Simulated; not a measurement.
# TiSi: debugging inputs, part 2 of 2

Aim, for TiSi: alter the input in ways that users do by mistake, and trace each outcome to its cause.

DFT PBEsol, scalar-relativistic, plane waves, PAW. Earlier steps stand in the parts before.

The input of step 2, to which the differences refer:

```yaml
crystal:
  lattice:
    - [3.798949, 0.0, 0.0]
    - [0.0, 1.806697, 2.139481]
    - [0.0, -1.806697, 2.139481]
  atoms:
    - { symbol: Ti, position: [0.0, 0.044836, 0.044836] }
    - { symbol: Si, position: [0.5, 0.556664, 0.556664] }
basis:
  ecutwfc: 420
kpoints:
  mp_grid: { grid: [12, 16, 16] }
hamiltonian:
  xc: pbesol
scf:
  occupations: { method: gaussian, width: 0.1 }
output:
  forces: true
  stress: true
  eigenvalues: true
  populations: true
```

## Step 4: The cure for trial 1

Contents of input.yaml:

```yaml
crystal:
  lattice:
    - [3.798949, 0.0, 0.0]
    - [0.0, 1.806697, 2.139481]
    - [0.0, -1.806697, 2.139481]
  atoms:
    - { symbol: Ti, position: [-0.0593694118, -0.0086581126, 0.035699694] }
    - { symbol: Si, position: [0.5156686579, 0.6044503329, 0.4922623771] }
basis:
  ecutwfc: 420
kpoints:
  mp_grid: { grid: [6, 8, 8] }
hamiltonian:
  xc: pbesol
scf:
  occupations: { method: gaussian, width: 0.1 }
output:
  forces: true
  stress: true
  eigenvalues: true
relax:
  adjacent_minimum: "off"
  f_tol: 0.005
  max_steps: 100
  cell: { stress_tol: 0.05 }
```

Launch:

```sh
$ dft run input.yaml --threads 1 --pin off --max-ram 2560MiB --backend cpu --events-out ev --progress --plain --runs-dir out
```

What it wrote:

```text
Warning: RAYON_NUM_THREADS=1 ignored (pool sized by the plan → 1); use --threads N
Engine: dft, x86_64-unknown-linux-gnu
Pseudopotentials: kind: paw
Pseudopotential: Ti, paw, valence charge 12, recommended cutoff 420 eV (normal), Ti.paw
Pseudopotential: Si, paw, valence charge 4, recommended cutoff 420 eV (normal), Si.paw
Functional definition: PBEsol
  exchange = pbesol_x
  correlation = pbesol_c
Crystal: 2 atoms, lattice volume = 29.369 Å³
Basis set: ecut = 420 eV, 573 PW (Γ), exchange–correlation on 54×40×40 points (8 copies of the dense FFT grid, shifted against one another)
Bands: 12, of which v1, the nominal top of the filled ones, is band 8 counted from 1 (7 counted from 0)
Symmetry: 1 space group operations
Space group: P1 (ITA 1), of the structure as read, at distance tolerance 3.1e-5 Å
k-points: 196 of 384 (time reversal used)
Non-local potential: Ti, projectors of the file, l = 0: 3, l = 1: 2, l = 2: 3, l = 3: 1
Non-local potential: Si, projectors of the file, l = 0: 2, l = 1: 2, l = 2: 2
PAW form: soft (Blöchl's): semilocal exchange-correlation on the pseudo side does not see the compensation charge
PAW frozen core: Ti, regenerated for the run's functional, and the local potential with it (the file was generated under x = pbe(κ = 0.804, μ = 0.2195149727645171), c = pbe(β = 0.06672455060314922))
PAW frozen core: Si, regenerated for the run's functional, and the local potential with it (the file was generated under x = pbe(κ = 0.804, μ = 0.2195149727645171), c = pbe(β = 0.06672455060314922))
PAW one-centre angular grid: Ti, 590 points (default); XC on 64 Gauss nodes
PAW one-centre angular grid: Si, 110 points (default); XC on 64 Gauss nodes
Initial density: superposition of atomic densities (neutral atoms: chi_scale 0, normalization atom), corrected by the library's trained network
Initial wavefunctions: pseudopotential atomic-orbital guess
Functional: x = pbesol(κ = 0.804, μ = 0.12345679012345678), c = pbesol(β = 0.046)
SCF iter   1: F=—  HF=-3095.940658 eV  |F-HF|=—  |Δ(HF+E_count)|=         —  Δρ=7.67e-3  dr2=1.22e-2  ethr=1.77e-3  ⟨swp⟩=5.0  Hψ=13000  notcnv=0
preconditioner: auto → none  [metal: Δε(μ)=0.023 eV  Ē_g=6.198 eV  σ=0.100 eV  W_gap=0.13  n_scr=6 (ndim 8)  ℏωp=19.4 eV  f_vac=0.000  D(μ)=0.84/eV (n_scr^D=2)  sad-step TF]
SCF iter   2: F=—  HF=-3095.937996 eV  |F-HF|=—  |Δ(HF+E_count)|=   2.66e-3  Δρ=3.86e-3  dr2=3.28e-3  ethr=7.65e-5  ⟨swp⟩=1.9  Hψ=4316  notcnv=0
SCF iter   3: F=—  HF=-3095.937326 eV  |F-HF|=—  |Δ(HF+E_count)|=   6.70e-4  Δρ=5.62e-4  dr2=1.75e-4  ethr=2.05e-5  ⟨swp⟩=2.6  Hψ=3544  notcnv=0
SCF iter   4: F=—  HF=-3095.937277 eV  |F-HF|=—  |Δ(HF+E_count)|=   4.95e-5  Δρ=1.97e-4  dr2=1.85e-5  ethr=1.10e-6  ⟨swp⟩=2.1  Hψ=3378  notcnv=0
SCF iter   5: F=—  HF=-3095.937268 eV  |F-HF|=—  |Δ(HF+E_count)|=   8.40e-6  Δρ=6.78e-5  dr2=1.83e-6  ethr=1.16e-7  ⟨swp⟩=2.4  Hψ=3050  notcnv=0
SCF iter   6: F=-3095.937268 eV  HF=-3095.937268 eV  |F-HF|=4.60e-8  |Δ(HF+E_count)|=   4.51e-7  Δρ=1.36e-5  dr2=7.64e-8  ethr=6.25e-10  ⟨swp⟩=3.0  Hψ=8803  notcnv=0
SCF 1 converged in 6 iterations: F = -3095.937268 eV  dr2 = 7.64e-8
relax step   1: F+E_penalty+E_count = -3095.93726778 eV  Δ(F+E_penalty+E_count) = +0.000e0 eV  max|allowed force component| = 3.087e0 eV/Å  Δτ_max = 0.0000 Å  P = +6.475 GPa  Ω = 29.369 Å³  (6 SCF iters, dr2 threshold 1.00e-7 eV, accepted)
Crystal: 2 atoms, lattice volume = 27.531 Å³
Basis set: ecut = 420 eV, 541 PW (Γ), exchange–correlation on 54×40×40 points (8 copies of the dense FFT grid, shifted against one another)
Initial density: handed on by an earlier stage of this run
Initial wavefunctions: those handed on with the density
iter 1 solved again at ethr=1.57e-3 eV; its pass at ethr=3.10e-3 eV (dr2=2.51e-1 eV) is discarded
SCF iter   1: F=—  HF=-3096.563524 eV  |F-HF|=—  |Δ(HF+E_count)|=         —  Δρ=2.43e-2  dr2=2.52e-1  ethr=1.57e-3  ⟨swp⟩=1.0  Hψ=16245  notcnv=0
preconditioner: auto → none  [metal: Δε(μ)=0.007 eV  Ē_g=6.499 eV  σ=0.100 eV  W_gap=0.04  n_scr=6 (ndim 8)  ℏωp=20.0 eV  f_vac=0.000  D(μ)=1.39/eV (n_scr^D=16)]
SCF iter   2: F=—  HF=-3096.486546 eV  |F-HF|=—  |Δ(HF+E_count)|=   7.70e-2  Δρ=8.65e-3  dr2=1.51e-2  ethr=1.57e-3  ⟨swp⟩=2.0  Hψ=3881  notcnv=0
SCF iter   3: F=—  HF=-3096.482419 eV  |F-HF|=—  |Δ(HF+E_count)|=   4.13e-3  Δρ=3.94e-3  dr2=1.48e-3  ethr=9.42e-5  ⟨swp⟩=2.1  Hψ=3134  notcnv=0
SCF iter   4: F=—  HF=-3096.482416 eV  |F-HF|=—  |Δ(HF+E_count)|=   3.29e-6  Δρ=1.22e-3  dr2=1.18e-4  ethr=9.24e-6  ⟨swp⟩=1.2  Hψ=2532  notcnv=0
SCF iter   5: F=—  HF=-3096.482438 eV  |F-HF|=—  |Δ(HF+E_count)|=   2.26e-5  Δρ=1.71e-4  dr2=2.57e-6  ethr=7.37e-7  ⟨swp⟩=2.0  Hψ=3543  notcnv=0
SCF iter   6: F=-3096.482439 eV  HF=-3096.482439 eV  |F-HF|=3.11e-8  |Δ(HF+E_count)|=   7.03e-7  Δρ=2.98e-5  dr2=6.86e-8  ethr=1.25e-9  ⟨swp⟩=5.4  Hψ=11212  notcnv=0
SCF 2 converged in 6 iterations: F = -3096.482439 eV  dr2 = 6.86e-8
relax step   2: F+E_penalty+E_count = -3096.48243916 eV  Δ(F+E_penalty+E_count) = -5.452e-1 eV  max|allowed force component| = 8.963e-1 eV/Å  Δτ_max = 0.1430 Å  P = +7.542 GPa  Ω = 27.531 Å³  energy of the carried Pulay correction = +3.217e-4 eV  (6 SCF iters, dr2 threshold 2.00e-7 eV, accepted)
Crystal: 2 atoms, lattice volume = 28.560 Å³
Basis set: ecut = 420 eV, 567 PW (Γ), exchange–correlation on 54×40×40 points (8 copies of the dense FFT grid, shifted against one another)
iter 1 solved again at ethr=1.55e-4 eV; its pass at ethr=3.10e-3 eV (dr2=2.49e-2 eV) is discarded
SCF iter   1: F=—  HF=-3096.614988 eV  |F-HF|=—  |Δ(HF+E_count)|=         —  Δρ=9.23e-3  dr2=2.50e-2  ethr=1.55e-4  ⟨swp⟩=1.0  Hψ=16215  notcnv=0
preconditioner: auto → none  [metal: Δε(μ)=0.012 eV  Ē_g=6.300 eV  σ=0.100 eV  W_gap=0.07  n_scr=6 (ndim 8)  ℏωp=19.7 eV  f_vac=0.000  D(μ)=1.26/eV (n_scr^D=8)]
SCF iter   2: F=—  HF=-3096.606800 eV  |F-HF|=—  |Δ(HF+E_count)|=   8.19e-3  Δρ=3.19e-3  dr2=2.03e-3  ethr=1.55e-4  ⟨swp⟩=2.1  Hψ=2947  notcnv=0
SCF iter   3: F=—  HF=-3096.606358 eV  |F-HF|=—  |Δ(HF+E_count)|=   4.42e-4  Δρ=1.07e-3  dr2=2.61e-4  ethr=1.27e-5  ⟨swp⟩=2.0  Hψ=3126  notcnv=0
SCF iter   4: F=—  HF=-3096.606306 eV  |F-HF|=—  |Δ(HF+E_count)|=   5.19e-5  Δρ=3.75e-4  dr2=1.09e-5  ethr=1.63e-6  ⟨swp⟩=2.0  Hψ=3023  notcnv=0
SCF iter   5: F=—  HF=-3096.606310 eV  |F-HF|=—  |Δ(HF+E_count)|=   4.34e-6  Δρ=4.01e-5  dr2=1.50e-7  ethr=6.83e-8  ⟨swp⟩=2.1  Hψ=3584  notcnv=0
SCF iter   6: F=-3096.606310 eV  HF=-3096.606310 eV  |F-HF|=1.25e-9  |Δ(HF+E_count)|=   5.59e-8  Δρ=7.12e-6  dr2=6.50e-9  ethr=9.39e-10  ⟨swp⟩=2.1  Hψ=8552  notcnv=0
SCF 3 converged in 6 iterations: F = -3096.606310 eV  dr2 = 6.50e-9
relax step   3: F+E_penalty+E_count = -3096.60631013 eV  Δ(F+E_penalty+E_count) = -1.239e-1 eV  max|allowed force component| = 4.098e-1 eV/Å  Δτ_max = 0.0312 Å  P = -0.339 GPa  Ω = 28.560 Å³  energy of the carried Pulay correction = +1.391e-4 eV  (6 SCF iters, dr2 threshold 2.00e-7 eV, accepted)
[... 11 lines left out ...]
relax step   4: F+E_penalty+E_count = -3096.62905049 eV  Δ(F+E_penalty+E_count) = -2.274e-2 eV  max|allowed force component| = 9.777e-3 eV/Å  Δτ_max = 0.0551 Å  P = +0.050 GPa  Ω = 28.306 Å³  energy of the carried Pulay correction = +1.835e-4 eV  (6 SCF iters, dr2 threshold 2.00e-7 eV, accepted)
[... 12 lines left out ...]
relax step   5: F+E_penalty+E_count = -3096.63559994 eV  Δ(F+E_penalty+E_count) = -6.549e-3 eV  max|allowed force component| = 2.807e-3 eV/Å  Δτ_max = 0.0020 Å  P = -0.413 GPa  Ω = 28.336 Å³  energy of the carried Pulay correction = +1.783e-4 eV  (6 SCF iters, dr2 threshold 2.00e-7 eV, accepted)
[... 12 lines left out ...]
relax step   6: F+E_penalty+E_count = -3096.63718868 eV  Δ(F+E_penalty+E_count) = -1.589e-3 eV  max|allowed force component| = 2.088e-2 eV/Å  Δτ_max = 0.0049 Å  P = +0.014 GPa  Ω = 28.203 Å³  energy of the carried Pulay correction = +2.016e-4 eV  (6 SCF iters, dr2 threshold 2.00e-7 eV, accepted)
[... 13 lines left out ...]
relax step   7: F+E_penalty+E_count = -3096.63745497 eV  Δ(F+E_penalty+E_count) = -2.663e-4 eV  max|allowed force component| = 8.590e-4 eV/Å  Δτ_max = 0.0037 Å  P = +0.022 GPa  Ω = 28.181 Å³  energy of the carried Pulay correction = +2.056e-4 eV  (6 SCF iters, dr2 threshold 2.00e-7 eV, accepted)
[... 13 lines left out ...]
relax step   8: F+E_penalty+E_count = -3096.63745656 eV  Δ(F+E_penalty+E_count) = -1.588e-6 eV  max|allowed force component| = 4.519e-5 eV/Å  Δτ_max = 0.0003 Å  P = -0.002 GPa  Ω = 28.183 Å³  energy of the carried Pulay correction = +2.051e-4 eV  (6 SCF iters, dr2 threshold 7.04e-9 eV, accepted)
Initial wavefunctions: pseudopotential atomic-orbital guess (no wavefunctions were taken with the density)
iter 1 solved again at ethr=4.00e-8 eV; its pass at ethr=3.10e-3 eV (dr2=6.40e-6 eV) is discarded
SCF iter   1: F=—  HF=-3096.637309 eV  |F-HF|=—  |Δ(HF+E_count)|=         —  Δρ=9.25e-5  dr2=9.31e-8  ethr=4.00e-8  ⟨swp⟩=2.9  Hψ=18676  notcnv=0
SCF iter   2: F=—  HF=-3096.637312 eV  |F-HF|=—  |Δ(HF+E_count)|=   2.85e-6  Δρ=4.60e-5  dr2=2.17e-8  ethr=5.82e-10  ⟨swp⟩=2.3  Hψ=3881  notcnv=0
SCF iter   3: F=—  HF=-3096.637312 eV  |F-HF|=—  |Δ(HF+E_count)|=   6.58e-8  Δρ=2.84e-6  dr2=4.48e-10  ethr=1.36e-10  ⟨swp⟩=2.0  Hψ=3524  notcnv=0
SCF iter   4: F=—  HF=-3096.637312 eV  |F-HF|=—  |Δ(HF+E_count)|=  2.88e-10  Δρ=4.77e-7  dr2=2.12e-11  ethr=2.80e-12  ⟨swp⟩=2.7  Hψ=3696  notcnv=0
iter 5 did not close the SCF: its close was put off for the readings that it lacked (scf_convergence_deferred on its scf_iter line)
SCF iter   5: F=-3096.637312 eV  HF=-3096.637312 eV  |F-HF|=1.36e-12  |Δ(HF+E_count)|=  3.64e-12  Δρ=1.11e-7  dr2=4.19e-12  ethr=1.00e-12  ⟨swp⟩=1.0  Hψ=2352  notcnv=0
SCF iter   6: F=-3096.637312 eV  HF=-3096.637312 eV  |F-HF|=1.82e-12  |Δ(HF+E_count)|=  9.09e-13  Δρ=2.97e-8  dr2=2.29e-13  ethr=1.00e-12  ⟨swp⟩=3.8  Hψ=8703  notcnv=0
SCF 9 converged in 6 iterations: F = -3096.637312 eV  dr2 = 2.29e-13
relax step   9: F+E_penalty+E_count = -3096.63731152 eV  Δ(F+E_penalty+E_count) = +1.450e-4 eV  max|allowed force component| = 4.551e-5 eV/Å  Δτ_max = 0.0000 Å  P = -0.006 GPa  Ω = 28.183 Å³  stress off target by 1.13e-2 GPa  SCF on the basis re-selected at this cell (its energy is not comparable with the rows above)  (6 SCF iters)
basis re-selected at this cell: Δ(F+E_penalty+E_count) = +1.450e-4 eV, ΔP = -0.004 GPa vs the last step (what re-selecting the basis moved, of the pressure what is left beyond the Pulay correction that the steps carried, after the strain that the cell walked since its last selection, with what the two solves' SCF thresholds leave and, on support functions, any second-order correction that the steps lacked; it is no measure of the basis error at this ecutwfc). This SCF's stress stands 1.13e-2 GPa from its target on what of the cell is left free (relax.cell.stress_tol is 5.00e-2 GPa) and its largest allowed force component is 4.55e-5 eV/Å (relax.f_tol is 5.00e-3 eV/Å): within both
SCF converged after 6 iterations
Free energy (F): -3096.637312 eV
Harris-Foulkes:  -3096.637312 eV  (|F-HF|=1.82e-12)
Internal energy: -3096.632209 eV  (E = F + TS)
E sigma→0 (E₀):  -3096.634760 eV
Entropy (-TS):   -0.005103 eV (-2.551 meV/atom)
Fermi energy:    13.971369 eV
--- Per-component energies (eV) ---
  E_band       = -119.165097
  E_kinetic    = 318.331608
  E_local      = -944.350425  (includes V_loc(G=0)·N_el)
  E_nonlocal   = 35.337344
  E_hartree    = 408.792482
  E_xc         = -154.177891
  E_vxc        = -172.048553  (∫ρ·V_xc dr)
  E_paw        = -1522.032257  (= ΣΔE_a)
  E_vpaw       = -174.020157  (= ΣTr[D̂ρ^β])
  E_aug_tail   = 0.000121  (compensation charges beyond the density's cutoff)
  E_ewald      = -1238.704137
  E_core_change = 0.170945  (= ΣΔE_core)
  E_smearing   = -0.005103  (= −TS)
  E_closure    = 0.000000  (closes the sum)
  Σ components = -3096.637312   (vs F -3096.637312, Δ=0.00e0)
--- Forces (eV/Å), atoms counted from 1 ---
  atom   1  Ti     0.00000679     0.00001738    -0.00004550
  atom   2  Si    -0.00000710    -0.00001739     0.00004552
  max |Σ_I F_I| component: 3.13e-7 eV/Å
--- Stress (GPa, compression-positive) ---
       -0.005460       0.000331       0.000842
        0.000331      -0.001858      -0.001075
        0.000842      -0.001075      -0.011071
  P = ⅓ Tr σ = -0.0061 GPa (-0.061 kbar)
--- Band table (eV; the first three rows and the last of 196) ---
  k-point 0: bands = ["-42.4877", "-19.0152", "-18.5295", "-18.4402", "1.8830", "11.2951", "11.9798", "12.5843", "15.7581", "16.2648", "17.1592", "19.4979"]
  k-point 1: bands = ["-42.4745", "-19.0021", "-18.6023", "-18.4633", "2.2081", "11.5526", "11.7912", "12.5876", "15.9739", "16.3497", "16.7647", "17.6650"]
  k-point 2: bands = ["-42.4423", "-18.9702", "-18.8370", "-18.4549", "3.1572", "11.3640", "11.4626", "12.3781", "16.0864", "16.2367", "16.3429", "16.9378"]
  k-point 195: bands = ["-42.3098", "-19.0904", "-19.0198", "-18.8725", "9.0433", "9.9062", "10.1931", "11.1673", "16.1256", "16.2358", "16.9434", "18.0770"]
--- Relaxed structure (8 steps of the walk, 8 accepted, 1 SCFs on fresh bases) ---
  F+E_penalty+E_count = -3096.63731152 eV   max|allowed force component| = 4.551e-5 eV/Å   (the final SCF, on the basis selected at the relaxed cell)
  cell:  # Å, volume = 28.1834 Å³
    - [3.8099327595725794, -4.2638727833902425e-6, -3.6620720726722916e-5]
    - [-2.2651755095228356e-5, 1.8202648623966113, 2.03197134630466]
    - [-1.85961459432588e-5, -1.8202360826958763, 2.0319470431213276]
  atoms:
    - { symbol: Ti, position: [-0.021850491606463053, 0.04789922215715679, 0.013984981332420102] }
    - { symbol: Si, position: [0.478149737706463, 0.5478929981428432, 0.5139770897675797] }
```

Run time: 2.6 min. Hardware: 1 thread of Intel Xeon at 2.50GHz (Skylake/Cascade Lake), shared host; peak memory 0.42 GiB.

Step by step:

| step | E - E(step 1) (eV/cell) | largest force component (eV/Å) | pressure (GPa) | volume (Å³) |
| --- | --- | --- | --- | --- |
| 1 | 0.0000 | 3.0872 | 6.48 | 29.37 |
| 2 | -0.5452 | 0.8963 | 7.54 | 27.53 |
| 3 | -0.6690 | 0.4098 | -0.34 | 28.56 |
| 4 | -0.6918 | 0.0098 | 0.05 | 28.31 |
| 5 | -0.6983 | 0.0028 | -0.41 | 28.34 |
| 6 | -0.6999 | 0.0209 | 0.01 | 28.20 |
| 7 | -0.7002 | 0.0009 | 0.02 | 28.18 |
| 8 | -0.7002 | 0.0000 | 0.00 | 28.18 |
| 9 | -0.7000 | 0.0000 | -0.01 | 28.18 |

Step 1 is the start. Step 9 repeats the geometry before it on a plane-wave basis chosen anew for that cell, so its energy need not be comparable with the rows above.

|  | before | after | change |
| --- | --- | --- | --- |
| a (Å) | 3.799 | 3.810 | +0.3 % |
| b (Å) | 2.800 | 2.728 | -2.6 % |
| c (Å) | 2.800 | 2.728 | -2.6 % |
| α (°) | 80.36 | 83.71 | +4.2 % |
| volume (Å³/atom) | 14.68 | 14.09 | -4.0 % |
| shortest distance (Å) | 2.225 | 2.635 | +18.4 % |
| space group (0.01 Å) | P1 | Cmmm | changed |

Read-out: -1548.3174 eV/atom at zero smearing, volume 14.09 Å³/atom and no gap on the mesh.

## Step 5: Trial 2: an altered input

Edit input.yaml of step 2 so:

```diff
@@ -6,3 +6,3 @@
   atoms:
-    - { symbol: Ti, position: [0.0, 0.044836, 0.044836] }
+    - { symbol: Ti, position: [0.0, 0.044836, 0.044836], spin: 2.0 }
     - { symbol: Si, position: [0.5, 0.556664, 0.556664] }
@@ -21 +21,3 @@
   populations: true
+magnetization:
+  spin_polarized: false
```

Launch:

```sh
$ dft run input.yaml --threads 1 --pin off --max-ram 2560MiB --backend cpu --events-out ev --progress --plain --runs-dir out
```

What it wrote:

```text
Error: inconsistent input (magnetization.spin_polarized): false but per-atom `spin:`, `per_species`, `initial_magnetization`, `magnetic_field`, or `spin_locking` is set
```

Run time: 0.14 s. Hardware: 1 thread of Intel Xeon at 2.50GHz (Skylake/Cascade Lake), shared host; peak memory 0.037 GiB.

**Diagnosis.** The program refused the input before any cycle. The fault is starting moments without spin polarisation. Moments need two spin channels. Remedy: the moments removed, as the crystal is non-magnetic.

## Step 6: Trial 3

Edit input.yaml of step 2 so:

```diff
@@ -13,3 +13,3 @@
 hamiltonian:
-  xc: pbesol
+  xc: gga
 scf:
@@ -20,2 +20 @@
   eigenvalues: true
-  populations: true
```

Launch:

```sh
$ dft run input.yaml --threads 1 --pin off --max-ram 2560MiB --backend cpu --events-out ev --progress --plain --runs-dir out
```

What it wrote:

```text
Error: YAML parse error: error: line 14 column 7: hamiltonian.xc: unknown variant `gga`, expected one of `lda`, `lda-pw`, `pw92`, `pbe`, `pbesol`, `rpbe`, `revpbe`, `blyp`, `pbe0`, `revpbe0`, `b3lyp`, `b3lyp5`, `hse06`, `wpbeh`, `hiss`, `lc_wpbe`, `cam_b3lyp`, `hf`, `r2scan`, `r2scanh`, `r2scan0`, `r2scan50`
  --> <input>:14:7
   |
12 |   mp_grid: { grid: [12, 16, 16] }
13 | hamiltonian:
14 |   xc: gga
   |       ^ hamiltonian.xc: unknown variant `gga`, expected one of `lda`, `lda-pw`, `pw92`, `pbe`, `pbesol`, `rpbe`, `revpbe`, `blyp`, `pbe0`, `revpbe0`, `b3lyp`, `b3lyp5`, `hse06`, `wpbeh`, `hiss`, `lc_wpbe`, `cam_b3lyp`, `hf`, `r2scan`, `r2scanh`, `r2scan0`, `r2scan50`
15 | scf:
16 |   occupations: { method: gaussian, width: 0.1 }
   |
```

Wall time 0.07 s (1 thread of Intel Xeon at 2.50GHz (Skylake/Cascade Lake), shared host); peak memory 0.026 GiB.

Cause: The input was turned down. The fault is a functional's name that the program doesn't know. The name isn't in the program's list. The cure is a listed name.

## Step 7: Trial 4: an altered input

Edit input.yaml of step 2 so:

```diff
@@ -16,2 +16,3 @@
   occupations: { method: gaussian, width: 0.1 }
+  max_iterations: 100
 output:
@@ -20,2 +21 @@
   eigenvalues: true
-  populations: true
```

Launch:

```sh
$ dft run input.yaml --threads 1 --pin off --max-ram 2560MiB --backend cpu --events-out ev --progress --plain --runs-dir out
```

What it wrote:

```text
Error: YAML parse error: error: line 17 column 3: unknown field `max_iterations`, expected one of max_iter, algorithm, n_extra_bands, self_checks, convergence, lower_state_search, omitted_lower_state_checks, lower_solution_reach, mixing, occupations, eigensolver, initial_density, exx
  --> <input>:17:3
   |
15 | scf:
16 |   occupations: { method: gaussian, width: 0.1 }
17 |   max_iterations: 100
   |   ^ unknown field `max_iterations`, expected one of max_iter, algorithm, n_extra_bands, self_checks, convergence, lower_state_search, omitted_lower_state_checks, lower_solution_reach, mixing, occupations, eigensolver, initial_density, exx
18 | output:
19 |   forces: true
   |
```

It took 0.06 s on 1 thread of Intel Xeon at 2.50GHz (Skylake/Cascade Lake), shared host; peak memory 0.026 GiB.

**Diagnosis.** The input was turned down. The fault is a key that the program doesn't know. The parser takes only the keys that it knows. Remedy: the key removed, its setting being given under the right name.

## Step 8: Outcome

This closing draws on all 2 parts.

```
quantity                                                       value
 trial 1            a relaxation cut at too few steps: not converged
 trial 2         starting moments without spin polarisation: refused
 trial 3  a functional's name that the program doesn't know: refused
 trial 4                a key that the program doesn't know: refused
```

Of the 4 altered inputs in this session: 3 refused and 1 not converged or ended by an error.
